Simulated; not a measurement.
**ZnCdO2: equation of state with LDA**

The system is ZnCdO2.

```xyz
4
Lattice="3.4464 0.0000 0.0000 -1.7232 2.9847 0.0000 0.0000 0.0000 5.7053" Properties=species:S:1:pos:R:3 pbc="T T T"
Cd    1.7232    0.9949    2.7981
Zn    0.0000    0.0000    5.6878
O     0.0000    0.0000    3.7120
O     1.7232    0.9949    0.5591
```

The cell comes from a database or a generator and needn't be the stable form of this composition.

```
Program             : unnamed code
Task                : equation of state
Functional          : LDA
Potentials or basis : built-in PAW
Cutoff              : 420 eV
Density cutoff      : 1680 eV
k mesh              : 9 × 9 × 5
Occupations         : fermi-dirac, width 0.05 eV
Spin                : no spin polarisation
```

| Quantity | Value |
| --- | --- |
| Equilibrium volume | 13.30 Å³/atom (rough: see the caveat) |
| Bulk modulus at fixed shape and positions | 138 GPa (rough) |

Energy against volume, from the lowest point:
```csv
volume (Å³/atom),energy (meV/atom)
13.792,0.00
14.085,10.56
14.378,25.10
14.672,43.21
14.965,64.48
15.259,88.43
15.552,114.88
```


Caveat: the minimum lies near or beyond the end of the volumes run; the cell was scaled at fixed shape and fractional positions, which overstates the stiffness of a crystal with free parameters, most of all of layers and chains.

Run time: a run of the LDA equation of state behind this (4 atoms in its input) took 36 s on 2 threads of Arm Neoverse V1. The host was shared, and the program was a development build.
